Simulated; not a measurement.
# InSe: a line through a two-coordinate scan

One line of a two-coordinate grid on InSe (C2/m, No. 12; 8 atoms in the cell): amplitude of mode 5 (47 cm⁻¹) is varied, at amplitude of mode 4 (41 cm⁻¹) = 0.000 Å.

Computed with an electronic-structure code (DFT PBEsol, scalar-relativistic, plane waves, PAW, unless a step's input says otherwise).

4 further runs of the same task are left out: 4 set aside as unsound or not needed.

### Step 1. Starting point

The structure is monoclinic, space group C2/m (No. 12). Conventional cell: a = 11.752 Å, b = 4.111 Å, c = 4.562 Å, α = 90.00°, β = 110.65°, γ = 90.00°. In (site symmetry m) is surrounded by 3 Se at 2.67 to 2.70 Å and 1 In at 2.79 Å. Se (site symmetry m) is surrounded by 3 In at 2.67 to 2.70 Å.

Structure file:

```cif
data_structure
_symmetry_space_group_name_H-M 'P 1'
_symmetry_Int_Tables_number 1
_cell_length_a 6.2249
_cell_length_b 6.2249
_cell_length_c 4.5621
_cell_angle_alpha 109.443
_cell_angle_beta 109.443
_cell_angle_gamma 38.560
_cell_volume 103.11
loop_
_atom_site_label
_atom_site_type_symbol
_atom_site_fract_x
_atom_site_fract_y
_atom_site_fract_z
_atom_site_occupancy
In1 In 0.88578 0.88578 0.02887 1
In2 In 0.11422 0.11422 0.97113 1
Se1 Se 0.65468 0.65468 0.63742 1
Se2 Se 0.34532 0.34532 0.36258 1
```

This cell was relaxed beforehand with the same method: volume 25.78 Å³/atom, gap on the mesh 0.69 eV.

### Step 2. What is varied

The energy is mapped over two normal modes frozen in (zone-centre modes of the cell shown, which folds in the wave vector (0, 0, 1/2) of the primitive cell).

- amplitude of mode 4 (41 cm⁻¹), largest displacement: 11 values from −0.546 to 0.546 Å
- amplitude of mode 5 (47 cm⁻¹), largest displacement: 11 values from −0.477 to 0.477 Å

Nothing else is relaxed (the cell and all other modes fixed). Energies count from the relaxed high-symmetry cell. Points are written as (first, second).

The modes come from a phonon run on the reference cell, made beforehand.

Displacement patterns for an amplitude of 1 (Å):

```
atom     x1      y1     z1      x2     y2      z2
 In1  0.000   1.000  0.000   0.863  0.000  -0.506
 In2  0.000  -1.000  0.000  -0.863  0.000   0.506
 In3  0.000  -1.000  0.000  -0.863  0.000   0.506
 In4  0.000   1.000  0.000   0.863  0.000  -0.506
 Se5  0.000  -0.784  0.000  -0.573  0.000   0.492
 Se6  0.000   0.784  0.000   0.573  0.000  -0.492
 Se7  0.000   0.784  0.000   0.573  0.000  -0.492
 Se8  0.000  -0.784  0.000  -0.573  0.000   0.492
```

### Step 3. The run at (0.000 Å, −0.477 Å)

File input.yaml:

```yaml
crystal:
  lattice:
    - [0.0, -4.1107370887, 0.0]
    - [-5.8757745962, 2.0553685443, 0.0050495376]
    - [3.2103428449, 0.0, -8.5407466019]
  atoms:
    - { symbol: In, position: [0.1415205562, 0.2830411124, 0.4573384406] }
    - { symbol: In, position: [0.0869179137, 0.1738358274, 1.013787864] }
    - { symbol: In, position: [0.8584794438, 0.7169588876, 0.0426615594] }
    - { symbol: In, position: [0.9130820863, 0.8261641726, 0.486212136] }
    - { symbol: Se, position: [0.3295512201, 0.6591024403, 0.208729919] }
    - { symbol: Se, position: [0.3610840238, 0.7221680475, 0.653846511] }
    - { symbol: Se, position: [0.6704487799, 0.3408975597, 0.291270081] }
    - { symbol: Se, position: [0.6389159762, 0.2778319525, 0.846153489] }
basis:
  ecutwfc: 420
kpoints:
  mp_grid: { grid: [8, 8, 4] }
hamiltonian:
  xc: pbesol
  pseudopotentials: { kind: paw, paw: { folder: soft_1 } }
scf:
  occupations: { method: gaussian, width: 0.05 }
output:
  forces: true
  stress: true
  eigenvalues: true
```

Run with:

```console
> dft run input.yaml --threads 4 --pin off --max-ram 8192MiB --backend cpu --events-out ev --progress --plain --runs-dir out
```

What it wrote, shortened:

```text
Warning: <dir> the record states the generating functional pbe (its physics header spells it `PBE`), which answers neither for hamiltonian.xc's functional nor for the pbesol family's — results may be inconsistent (PPs are generated against a specific XC)
[...]
Warning: RAYON_NUM_THREADS=4 ignored (pool sized by the plan → 4); use --threads N
[...]
Pseudopotentials: kind: paw
Pseudopotential: In, paw, valence charge 13, recommended cutoff 420 eV (normal), <dir>
Pseudopotential: Se, paw, valence charge 16, recommended cutoff 420 eV (normal), <dir>
Functional definition: PBEsol
[...]
Crystal: 8 atoms, lattice volume = 206.225 Å³
Basis set: ecut = 420 eV, 4031 PW (Γ), exchange–correlation on 60×90×128 points (8 copies of the dense FFT grid, shifted against one another)
Bands: 70, of which v1, the nominal top of the filled ones, is band 58 counted from 1 (57 counted from 0)
Symmetry: 4 space group operations
Space group: C2/m (ITA 12), of the structure as read, at distance tolerance 5.9e-5 Å
k-points: 78 of 256
[...]
SCF iter   1: F=—  HF=-43803.743689 eV  |F-HF|=—  |Δ(HF+E_count)|=         —  Δρ=4.09e-2  dr2=6.13e0  ethr=3.10e-3  ⟨swp⟩=6.2  Hψ=20891  notcnv=0  defer=15
[...]
SCF iter   9: F=-43801.809592 eV  HF=-43801.809592 eV  |F-HF|=6.85e-8  |Δ(HF+E_count)|=   1.56e-6  Δρ=6.26e-6  dr2=9.25e-8  ethr=8.62e-11  ⟨swp⟩=8.1  Hψ=26365  notcnv=0
[...]
SCF converged after 9 iterations
Free energy (F): -43801.809592 eV
[...]
E sigma→0 (E₀):  -43801.809592 eV
Fermi energy:    8.772584 eV
[...]
--- Forces (eV/Å), atoms counted from 1 ---
  atom   1  In     0.54447071     0.00000000    -0.13834125
  atom   2  In    -0.26978281    -0.00000000     0.48590549
  atom   3  In    -0.54447071    -0.00000000     0.13834125
  atom   4  In     0.26978281     0.00000000    -0.48590549
  atom   5  Se    -0.64938227    -0.00000000     0.46228086
  atom   6  Se    -0.02852657    -0.00000000    -0.12435746
  atom   7  Se     0.64938227     0.00000000    -0.46228086
  atom   8  Se     0.02852657     0.00000000     0.12435746
[...]
--- Stress (GPa, compression-positive) ---
        2.374271       0.000000      -0.131674
        0.000000       1.990047       0.000000
       -0.131673       0.000000       2.621196
  P = ⅓ Tr σ = 2.3285 GPa (23.285 kbar)
--- Band table (eV; the first three rows and the last of 78) ---
[...]
```

Wall time 15 s (4 threads of Arm Neoverse V2, shared host); peak memory 1.1 GiB.

On the map this point reads 0.70 eV.

### Step 4. The run at (0.000 Å, −0.382 Å)

File input.yaml:

```yaml
crystal:
  lattice:
    - [0.0, -4.1107370887, 0.0]
    - [-5.8757745962, 2.0553685443, 0.0050495376]
    - [3.2103428449, 0.0, -8.5407466019]
  atoms:
    - { symbol: In, position: [0.1360602919, 0.2721205839, 0.4629833829] }
    - { symbol: In, position: [0.092378178, 0.1847563559, 1.0081429217] }
    - { symbol: In, position: [0.8639397081, 0.7278794161, 0.0370166171] }
    - { symbol: In, position: [0.907621822, 0.8152436441, 0.4918570783] }
    - { symbol: Se, position: [0.3327045005, 0.665409001, 0.2032415782] }
    - { symbol: Se, position: [0.3579307434, 0.7158614868, 0.6593348518] }
    - { symbol: Se, position: [0.6672954995, 0.334590999, 0.2967584218] }
    - { symbol: Se, position: [0.6420692566, 0.2841385132, 0.8406651482] }
basis:
  ecutwfc: 420
kpoints:
  mp_grid: { grid: [8, 8, 4] }
hamiltonian:
  xc: pbesol
  pseudopotentials: { kind: paw, paw: { folder: soft_1 } }
scf:
  occupations: { method: gaussian, width: 0.05 }
output:
  forces: true
  stress: true
  eigenvalues: true
```

Run with:

```console
> dft run input.yaml --threads 4 --pin off --max-ram 8192MiB --backend cpu --events-out ev --progress --plain --runs-dir out
```

What it wrote, shortened:

```text
Warning: <dir> the record states the generating functional pbe (its physics header spells it `PBE`), which answers neither for hamiltonian.xc's functional nor for the pbesol family's — results may be inconsistent (PPs are generated against a specific XC)
[...]
Warning: RAYON_NUM_THREADS=4 ignored (pool sized by the plan → 4); use --threads N
[...]
[... 4 set-up lines as earlier in the session ...]
[...]
Crystal: 8 atoms, lattice volume = 206.225 Å³
Basis set: ecut = 420 eV, 4031 PW (Γ), exchange–correlation on 60×90×128 points (8 copies of the dense FFT grid, shifted against one another)
Bands: 70, of which v1, the nominal top of the filled ones, is band 58 counted from 1 (57 counted from 0)
[... 2 set-up lines as earlier in the session ...]
k-points: 78 of 256
[...]
SCF iter   1: F=—  HF=-43803.976337 eV  |F-HF|=—  |Δ(HF+E_count)|=         —  Δρ=4.08e-2  dr2=5.90e0  ethr=3.10e-3  ⟨swp⟩=6.2  Hψ=20857  notcnv=0  defer=13
[...]
SCF iter   9: F=-43802.083694 eV  HF=-43802.083694 eV  |F-HF|=1.46e-11  |Δ(HF+E_count)|=   9.70e-8  Δρ=1.88e-6  dr2=9.41e-9  ethr=8.62e-11  ⟨swp⟩=10.1  Hψ=22839  notcnv=0
[...]
SCF converged after 9 iterations
Free energy (F): -43802.083694 eV
[...]
E sigma→0 (E₀):  -43802.083694 eV
Fermi energy:    8.742162 eV
[...]
--- Forces (eV/Å), atoms counted from 1 ---
  atom   1  In     0.40352079     0.00000000    -0.11195663
  atom   2  In    -0.24071497    -0.00000000     0.34121961
  atom   3  In    -0.40352079    -0.00000000     0.11195663
  atom   4  In     0.24071497     0.00000000    -0.34121961
  atom   5  Se    -0.41973651    -0.00000000     0.31085730
  atom   6  Se     0.00422455    -0.00000000    -0.08489638
  atom   7  Se     0.41973651     0.00000000    -0.31085730
  atom   8  Se    -0.00422455     0.00000000     0.08489638
[...]
--- Stress (GPa, compression-positive) ---
        1.512949       0.000000      -0.116055
        0.000000       1.229717       0.000000
       -0.116055       0.000000       1.656665
  P = ⅓ Tr σ = 1.4664 GPa (14.664 kbar)
--- Band table (eV; the first three rows and the last of 78) ---
[...]
```

It took 15 s on 4 threads of Arm Neoverse V2, shared host; peak memory 1.1 GiB.

On the map this point reads 0.43 eV.

### Step 5. Point (0.000 Å, −0.286 Å)

File input.yaml:

```yaml
crystal:
  lattice:
    - [0.0, -4.1107370887, 0.0]
    - [-5.8757745962, 2.0553685443, 0.0050495376]
    - [3.2103428449, 0.0, -8.5407466019]
  atoms:
    - { symbol: In, position: [0.1306000277, 0.2612000554, 0.4686283253] }
    - { symbol: In, position: [0.0978384422, 0.1956768844, 1.0024979793] }
    - { symbol: In, position: [0.8693999723, 0.7387999446, 0.0313716747] }
    - { symbol: In, position: [0.9021615578, 0.8043231156, 0.4975020207] }
    - { symbol: Se, position: [0.3358577809, 0.6717155617, 0.1977532374] }
    - { symbol: Se, position: [0.354777463, 0.7095549261, 0.6648231926] }
    - { symbol: Se, position: [0.6641422191, 0.3282844383, 0.3022467626] }
    - { symbol: Se, position: [0.645222537, 0.2904450739, 0.8351768074] }
basis:
  ecutwfc: 420
kpoints:
  mp_grid: { grid: [8, 8, 4] }
hamiltonian:
  xc: pbesol
  pseudopotentials: { kind: paw, paw: { folder: soft_1 } }
scf:
  occupations: { method: gaussian, width: 0.05 }
output:
  forces: true
  stress: true
  eigenvalues: true
```

Run with:

```console
> dft run input.yaml --threads 4 --pin off --max-ram 8192MiB --backend cpu --events-out ev --progress --plain --runs-dir out
```

What it wrote, shortened:

```text
Warning: <dir> the record states the generating functional pbe (its physics header spells it `PBE`), which answers neither for hamiltonian.xc's functional nor for the pbesol family's — results may be inconsistent (PPs are generated against a specific XC)
[...]
Warning: RAYON_NUM_THREADS=4 ignored (pool sized by the plan → 4); use --threads N
[...]
[... 4 set-up lines as earlier in the session ...]
[...]
Crystal: 8 atoms, lattice volume = 206.225 Å³
Basis set: ecut = 420 eV, 4031 PW (Γ), exchange–correlation on 60×90×128 points (8 copies of the dense FFT grid, shifted against one another)
Bands: 70, of which v1, the nominal top of the filled ones, is band 58 counted from 1 (57 counted from 0)
[... 2 set-up lines as earlier in the session ...]
k-points: 78 of 256
[...]
SCF iter   1: F=—  HF=-43804.140519 eV  |F-HF|=—  |Δ(HF+E_count)|=         —  Δρ=4.08e-2  dr2=5.72e0  ethr=3.10e-3  ⟨swp⟩=6.2  Hψ=20715  notcnv=0  defer=9
[...]
SCF iter   9: F=-43802.280370 eV  HF=-43802.280370 eV  |F-HF|=1.33e-9  |Δ(HF+E_count)|=   6.93e-8  Δρ=1.71e-6  dr2=7.47e-9  ethr=8.62e-11  ⟨swp⟩=10.1  Hψ=22914  notcnv=0
[...]
SCF converged after 9 iterations
Free energy (F): -43802.280370 eV
[...]
E sigma→0 (E₀):  -43802.280370 eV
Fermi energy:    8.722267 eV
[...]
--- Forces (eV/Å), atoms counted from 1 ---
  atom   1  In     0.28177036     0.00000000    -0.09044256
  atom   2  In    -0.19584030    -0.00000000     0.22133858
  atom   3  In    -0.28177036    -0.00000000     0.09044256
  atom   4  In     0.19584030     0.00000000    -0.22133858
  atom   5  Se    -0.24939093    -0.00000000     0.18979788
  atom   6  Se     0.02438113     0.00000000    -0.05992726
  atom   7  Se     0.24939093     0.00000000    -0.18979788
  atom   8  Se    -0.02438113    -0.00000000     0.05992726
[...]
--- Stress (GPa, compression-positive) ---
        0.849686       0.000000      -0.079137
        0.000000       0.670680       0.000000
       -0.079137       0.000000       0.919614
  P = ⅓ Tr σ = 0.8133 GPa (8.133 kbar)
--- Band table (eV; the first three rows and the last of 78) ---
[...]
```

Run time: 15 s. Hardware: 4 threads of Arm Neoverse V2, shared host; peak memory 1.1 GiB.

Energy on the map's scale: 0.23 eV.

### Step 6. Point (0.000 Å, −0.191 Å)

File input.yaml:

```yaml
crystal:
  lattice:
    - [0.0, -4.1107370887, 0.0]
    - [-5.8757745962, 2.0553685443, 0.0050495376]
    - [3.2103428449, 0.0, -8.5407466019]
  atoms:
    - { symbol: In, position: [0.1251397634, 0.2502795269, 0.4742732676] }
    - { symbol: In, position: [0.1032987065, 0.2065974129, 0.996853037] }
    - { symbol: In, position: [0.8748602366, 0.7497204731, 0.0257267324] }
    - { symbol: In, position: [0.8967012935, 0.7934025871, 0.503146963] }
    - { symbol: Se, position: [0.3390110612, 0.6780221224, 0.1922648966] }
    - { symbol: Se, position: [0.3516241827, 0.7032483654, 0.6703115334] }
    - { symbol: Se, position: [0.6609889388, 0.3219778776, 0.3077351034] }
    - { symbol: Se, position: [0.6483758173, 0.2967516346, 0.8296884666] }
basis:
  ecutwfc: 420
kpoints:
  mp_grid: { grid: [8, 8, 4] }
hamiltonian:
  xc: pbesol
  pseudopotentials: { kind: paw, paw: { folder: soft_1 } }
scf:
  occupations: { method: gaussian, width: 0.05 }
output:
  forces: true
  stress: true
  eigenvalues: true
```

Run with:

```console
> dft run input.yaml --threads 4 --pin off --max-ram 8192MiB --backend cpu --events-out ev --progress --plain --runs-dir out
```

What it wrote, shortened:

```text
Warning: <dir> the record states the generating functional pbe (its physics header spells it `PBE`), which answers neither for hamiltonian.xc's functional nor for the pbesol family's — results may be inconsistent (PPs are generated against a specific XC)
[...]
Warning: RAYON_NUM_THREADS=4 ignored (pool sized by the plan → 4); use --threads N
[...]
[... 4 set-up lines as earlier in the session ...]
[...]
Crystal: 8 atoms, lattice volume = 206.225 Å³
Basis set: ecut = 420 eV, 4031 PW (Γ), exchange–correlation on 60×90×128 points (8 copies of the dense FFT grid, shifted against one another)
Bands: 70, of which v1, the nominal top of the filled ones, is band 58 counted from 1 (57 counted from 0)
[... 2 set-up lines as earlier in the session ...]
k-points: 78 of 256
[...]
SCF iter   1: F=—  HF=-43804.247376 eV  |F-HF|=—  |Δ(HF+E_count)|=         —  Δρ=4.07e-2  dr2=5.58e0  ethr=3.10e-3  ⟨swp⟩=6.1  Hψ=20724  notcnv=0  defer=12
[...]
SCF iter   9: F=-43802.411392 eV  HF=-43802.411392 eV  |F-HF|=9.31e-10  |Δ(HF+E_count)|=   4.68e-8  Δρ=1.54e-6  dr2=5.53e-9  ethr=8.62e-11  ⟨swp⟩=10.1  Hψ=22986  notcnv=0
[...]
SCF converged after 9 iterations
Free energy (F): -43802.411392 eV
[...]
E sigma→0 (E₀):  -43802.411392 eV
Fermi energy:    8.734988 eV
[...]
--- Forces (eV/Å), atoms counted from 1 ---
  atom   1  In     0.17591160     0.00000000    -0.06781307
  atom   2  In    -0.13921512    -0.00000000     0.12631508
  atom   3  In    -0.17591160    -0.00000000     0.06781307
  atom   4  In     0.13921512     0.00000000    -0.12631508
  atom   5  Se    -0.12856514    -0.00000000     0.10005321
  atom   6  Se     0.03205929     0.00000000    -0.04247319
  atom   7  Se     0.12856514     0.00000000    -0.10005321
  atom   8  Se    -0.03205929    -0.00000000     0.04247319
[...]
--- Stress (GPa, compression-positive) ---
        0.375067       0.000000      -0.038498
        0.000000       0.291749       0.000000
       -0.038499       0.000000       0.404744
  P = ⅓ Tr σ = 0.3572 GPa (3.572 kbar)
--- Band table (eV; the first three rows and the last of 78) ---
[...]
```

Run time: 15 s. Hardware: 4 threads of Arm Neoverse V2, shared host; peak memory 1.1 GiB.

Energy on the map's scale: 0.10 eV.

### Step 7. Grid point (0.000 Å, −0.095 Å)

File input.yaml:

```yaml
crystal:
  lattice:
    - [0.0, -4.1107370887, 0.0]
    - [-5.8757745962, 2.0553685443, 0.0050495376]
    - [3.2103428449, 0.0, -8.5407466019]
  atoms:
    - { symbol: In, position: [0.1196794992, 0.2393589984, 0.47991821] }
    - { symbol: In, position: [0.1087589707, 0.2175179414, 0.9912080946] }
    - { symbol: In, position: [0.8803205008, 0.7606410016, 0.02008179] }
    - { symbol: In, position: [0.8912410293, 0.7824820586, 0.5087919054] }
    - { symbol: Se, position: [0.3421643416, 0.6843286832, 0.1867765558] }
    - { symbol: Se, position: [0.3484709023, 0.6969418046, 0.6757998742] }
    - { symbol: Se, position: [0.6578356584, 0.3156713168, 0.3132234442] }
    - { symbol: Se, position: [0.6515290977, 0.3030581954, 0.8242001258] }
basis:
  ecutwfc: 420
kpoints:
  mp_grid: { grid: [8, 8, 4] }
hamiltonian:
  xc: pbesol
  pseudopotentials: { kind: paw, paw: { folder: soft_1 } }
scf:
  occupations: { method: gaussian, width: 0.05 }
output:
  forces: true
  stress: true
  eigenvalues: true
```

Run with:

```console
> dft run input.yaml --threads 4 --pin off --max-ram 8192MiB --backend cpu --events-out ev --progress --plain --runs-dir out
```

What it wrote, shortened:

```text
Warning: <dir> the record states the generating functional pbe (its physics header spells it `PBE`), which answers neither for hamiltonian.xc's functional nor for the pbesol family's — results may be inconsistent (PPs are generated against a specific XC)
[...]
Warning: RAYON_NUM_THREADS=4 ignored (pool sized by the plan → 4); use --threads N
[...]
[... 4 set-up lines as earlier in the session ...]
[...]
Crystal: 8 atoms, lattice volume = 206.225 Å³
Basis set: ecut = 420 eV, 4031 PW (Γ), exchange–correlation on 60×90×128 points (8 copies of the dense FFT grid, shifted against one another)
Bands: 70, of which v1, the nominal top of the filled ones, is band 58 counted from 1 (57 counted from 0)
[... 2 set-up lines as earlier in the session ...]
k-points: 78 of 256
[...]
SCF iter   1: F=—  HF=-43804.307440 eV  |F-HF|=—  |Δ(HF+E_count)|=         —  Δρ=4.07e-2  dr2=5.50e0  ethr=3.10e-3  ⟨swp⟩=6.1  Hψ=20702  notcnv=0  defer=9
[...]
SCF iter   9: F=-43802.486030 eV  HF=-43802.486030 eV  |F-HF|=7.24e-9  |Δ(HF+E_count)|=   4.53e-9  Δρ=2.02e-6  dr2=1.03e-8  ethr=8.62e-11  ⟨swp⟩=10.0  Hψ=22977  notcnv=0
[...]
SCF converged after 9 iterations
Free energy (F): -43802.486030 eV
[...]
E sigma→0 (E₀):  -43802.486030 eV
Fermi energy:    8.744863 eV
[...]
--- Forces (eV/Å), atoms counted from 1 ---
  atom   1  In     0.08293444     0.00000000    -0.03914031
  atom   2  In    -0.07350398    -0.00000000     0.05374764
  atom   3  In    -0.08293444    -0.00000000     0.03914031
  atom   4  In     0.07350398     0.00000000    -0.05374764
  atom   5  Se    -0.04809435    -0.00000000     0.03843000
  atom   6  Se     0.02546156     0.00000000    -0.02531444
  atom   7  Se     0.04809435     0.00000000    -0.03843000
  atom   8  Se    -0.02546156    -0.00000000     0.02531444
[...]
--- Stress (GPa, compression-positive) ---
        0.088829       0.000000      -0.008330
        0.000000       0.073501       0.000000
       -0.008330       0.000000       0.102047
  P = ⅓ Tr σ = 0.0881 GPa (0.881 kbar)
--- Band table (eV; the first three rows and the last of 78) ---
[...]
```

It took 15 s on 4 threads of Arm Neoverse V2, shared host; peak memory 1.1 GiB.

Energy on the map's scale: 0.024 eV.

### Step 8. The line in numbers

| amplitude of mode 5 (47 cm⁻¹), largest displacement (Å) | step | energy (eV) | slope (eV per Å) | pressure (GPa) | band gap on the k-mesh (eV) | largest force on an atom (eV/Å) |
| --- | --- | --- | --- | --- | --- | --- |
| −0.477 | 3 | 0.70 | −3.3 | 2.33 | 0.57 | 0.80 |
| −0.382 | 4 | 0.43 | −2.4 | 1.47 | 0.72 | 0.52 |
| −0.286 | 5 | 0.23 | −1.7 | 0.81 | 0.83 | 0.31 |
| −0.191 | 6 | 0.10 | −1.1 | 0.36 | 0.77 | 0.19 |
| −0.095 | 7 | 0.024 | −0.5 | 0.09 | 0.71 | 0.09 |
| 0.000 | – | 0.00 | 0.0 | 0.00 | 0.69 | 0.00 |
| 0.095 | – | 0.024 | 0.5 | 0.09 | 0.71 | 0.09 |
| 0.191 | – | 0.10 | 1.1 | 0.36 | 0.77 | 0.19 |
| 0.286 | – | 0.23 | 1.7 | 0.81 | 0.83 | 0.31 |
| 0.382 | – | 0.43 | 2.4 | 1.47 | 0.72 | 0.52 |
| 0.477 | – | 0.70 | 3.3 | 2.33 | 0.57 | 0.80 |

Energies count from the relaxed high-symmetry cell. Rows without a step come from runs not printed here or follow by symmetry. Slopes come from the forces (and the stress, where the cell changes), not from differences of energies.

**Reading.** The lowest point of the line is at 0.000 Å, 0.00 eV from the zero. A fit to energies and slopes at the lowest point and its two neighbours puts the minimum at 0.0000 Å, with a curvature of about 5.3 eV per Å². The highest point computed, at −0.477 Å, lies 0.70 eV above the lowest. This is one cut through a surface in two coordinates; it holds the lowest point sampled, which need not be a minimum. With the other coordinates free, the energies away from the reference would be the same or lower.

These are semilocal Kohn-Sham gaps, which aren't the measured quantity. Such gaps usually fall short of the measured ones. Spin-orbit coupling is left out, though the cell holds In; it can move the gap.
